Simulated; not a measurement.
**MoPd: phonons with PBEsol**

Crystal: MoPd.

```
Pd Mo
1.0
     1.38767    0.80117    4.64477
    -1.38767    0.80117    4.64477
     0.00000   -1.60234    4.64477
Pd Mo
1 1
Direct
  0.50000 0.50000 0.50000
  0.00000 0.00000 0.00000
```

The cell comes from a database or a generator and needn't be the stable form of this composition.

- Program: an electronic-structure code
- Task: phonons
- Functional: PBEsol
- Potentials or basis: built-in PAW
- Cutoff: 420 eV (not typed: the program's choice for these potentials)
- k mesh: 10 × 10 × 10
- Occupations: fermi-dirac, width 0.05 eV
- Spin: no spin polarisation
- q mesh: 2 × 2 × 2
- Path: [["G", "L", "B1"], ["B", "Z", "G", "X"], ["Q", "F", "P1", "Z"], ["L", "P"]]
- Points for each segment of the path: 8

```json
{
 "Band gap on the k mesh": "none (metal or under the smearing width)",
 "Highest phonon frequency": "213 cm⁻¹"
}
```

Levels at points of the mesh, in eV from the Fermi level:
| k point | band 13 | band 14 | band 15 | band 16 | band 17 | band 18 | band 19 | band 20 |
| --- | --- | --- | --- | --- | --- | --- | --- | --- |
| (0.00, 0.00, 0.00) | -2.60 | -2.36 | -2.36 | -0.11 | -0.11 | 0.47 | 2.51 | 2.51 |
| (0.00, 0.00, -0.50) | -3.03 | -2.39 | -1.11 | -0.60 | 0.91 | 3.56 | 4.22 | 5.75 |
| (0.00, -0.50, -0.50) | -2.64 | -0.60 | 0.35 | 0.77 | 2.07 | 2.50 | 3.23 | 4.24 |
| (-0.50, -0.50, -0.50) | -3.13 | -2.00 | -1.90 | -1.90 | -0.60 | -0.60 | 2.00 | 2.00 |

Phonon frequencies in cm⁻¹ (negative: imaginary):
```csv
q point,frequencies
"(0.000, 0.000, 0.000)",0 0 0 92 92 176
"(0.000, 0.000, -0.500)",97 120 139 163 182 213
"(0.000, -0.500, -0.500)",101 103 121 141 180 208
"(-0.500, -0.500, -0.500)",71 71 92 92 148 189
```

Run time: 2.5 min on 2 threads of Intel(R) Xeon(R) 6975P-C (Granite Rapids), on a shared host, peak memory 1.1 GiB.

Caveat: the q mesh is small, so phonon branches between its points and thermal values are rough.
